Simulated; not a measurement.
# Li2Sn5: one candidate structure

Where does Li2Sn5 go from the start given, structure reported for this formula (P4/mbm, No. 127)?

Method: DFT PBE, scalar-relativistic, plane waves, PAW.

## Step 1: The starting structure

Symmetry: P4/mbm, No. 127, tetragonal system. Conventional cell: a = 10.274 Å, b = 10.274 Å, c = 3.125 Å, α = 90.00°, β = 90.00°, γ = 90.00°. Li (site symmetry m2m) has 10 Sn at 2.95 to 3.18 Å and 2 Li at 3.12 Å as nearest neighbours. Sn (site symmetry m) has 6 Sn at 3.11 to 3.31 Å and 4 Li at 3.12 to 3.18 Å as nearest neighbours. Around Sn (site symmetry mmm) lie 4 Li at 2.95 Å and 6 Sn at 3.11 to 3.12 Å.

As a file:

```cif
data_structure
_symmetry_space_group_name_H-M 'P 1'
_symmetry_Int_Tables_number 1
_cell_length_a 10.2740
_cell_length_b 10.2740
_cell_length_c 3.1250
_cell_angle_alpha 90.000
_cell_angle_beta 90.000
_cell_angle_gamma 90.000
_cell_volume 329.86
loop_
_atom_site_label
_atom_site_type_symbol
_atom_site_fract_x
_atom_site_fract_y
_atom_site_fract_z
_atom_site_occupancy
Li1 Li 0.17200 0.67200 0.50000 1
Li2 Li 0.32800 0.17200 0.50000 1
Li3 Li 0.82800 0.32800 0.50000 1
Li4 Li 0.67200 0.82800 0.50000 1
Sn1 Sn 0.29540 0.43240 0.00000 1
Sn2 Sn 0.56760 0.29540 0.00000 1
Sn3 Sn 0.70460 0.56760 0.00000 1
Sn4 Sn 0.43240 0.70460 0.00000 1
Sn5 Sn 0.79540 0.06760 0.00000 1
Sn6 Sn 0.06760 0.20460 0.00000 1
Sn7 Sn 0.20460 0.93240 0.00000 1
Sn8 Sn 0.93240 0.79540 0.00000 1
Sn9 Sn 0.00000 0.50000 0.00000 1
Sn10 Sn 0.50000 0.00000 0.00000 1
```

## Step 2: Quick check of gap, pressure and forces

Contents of input.yaml:

```yaml
crystal:
  lattice:
    - [10.274, 0.0, 0.0]
    - [0.0, 10.274, 0.0]
    - [0.0, 0.0, 3.125]
  atoms:
    - { symbol: Li, position: [0.172, 0.672, 0.5] }
    - { symbol: Li, position: [0.328, 0.172, 0.5] }
    - { symbol: Li, position: [0.828, 0.328, 0.5] }
    - { symbol: Li, position: [0.672, 0.828, 0.5] }
    - { symbol: Sn, position: [0.2954, 0.4324, 0.0] }
    - { symbol: Sn, position: [0.5676, 0.2954, 0.0] }
    - { symbol: Sn, position: [0.7046, 0.5676, 0.0] }
    - { symbol: Sn, position: [0.4324, 0.7046, 0.0] }
    - { symbol: Sn, position: [0.7954, 0.0676, 0.0] }
    - { symbol: Sn, position: [0.0676, 0.2046, 0.0] }
    - { symbol: Sn, position: [0.2046, 0.9324, 0.0] }
    - { symbol: Sn, position: [0.9324, 0.7954, 0.0] }
    - { symbol: Sn, position: [0.0, 0.5, 0.0] }
    - { symbol: Sn, position: [0.5, 0.0, 0.0] }
basis:
  ecutwfc: 420
kpoints:
  mp_grid: { grid: [2, 2, 6] }
hamiltonian:
  xc: pbe
scf:
  occupations: { method: gaussian, width: 0.1 }
  lower_state_search: "off"
output:
  forces: true
  stress: true
  eigenvalues: true
```

On the command line:

```console
$ dft run input.yaml --threads 1 --pin off --max-ram 2560MiB --backend cpu --events-out ev --progress --plain --runs-dir out
```

The program printed, cut to the lines that bear on the results:

```text
[...]
SCF converged after 9 iterations
Free energy (F): -61063.635378 eV
[...]
E sigma→0 (E₀):  -61063.622259 eV
Entropy (-TS):   -0.026238 eV (-1.874 meV/atom)
Fermi energy:    9.332860 eV
[...]
--- Forces (eV/Å), atoms counted from 1 ---
  atom   1  Li     0.08598243     0.08598243     0.00000000
  atom   2  Li    -0.08598243     0.08598243     0.00000000
  atom   3  Li    -0.08598243    -0.08598243    -0.00000000
  atom   4  Li     0.08598243    -0.08598243    -0.00000000
  atom   5  Sn    -0.02957896    -0.04206571    -0.00000000
  atom   6  Sn     0.04206571    -0.02957896    -0.00000000
  atom   7  Sn     0.02957896     0.04206571     0.00000000
  atom   8  Sn    -0.04206571     0.02957896     0.00000000
[...]
--- Stress (GPa, compression-positive) ---
        1.065991       0.000000      -0.000000
        0.000000       1.065991      -0.000000
       -0.000000      -0.000000       1.336640
  P = ⅓ Tr σ = 1.1562 GPa (11.562 kbar)
--- Band table (eV; the first three rows and the last of 12) ---
[...]
```

Run time: 57 s. Hardware: 1 thread of Arm Neoverse N1, shared host; peak memory 0.7 GiB.

Read-out: pressure 1.2 GPa, largest force 0.12 eV/Å, gap on this mesh none (metal). The gap decides the next run's mesh: 4×4×12 points.

(Part 1 of 3 ends here.)
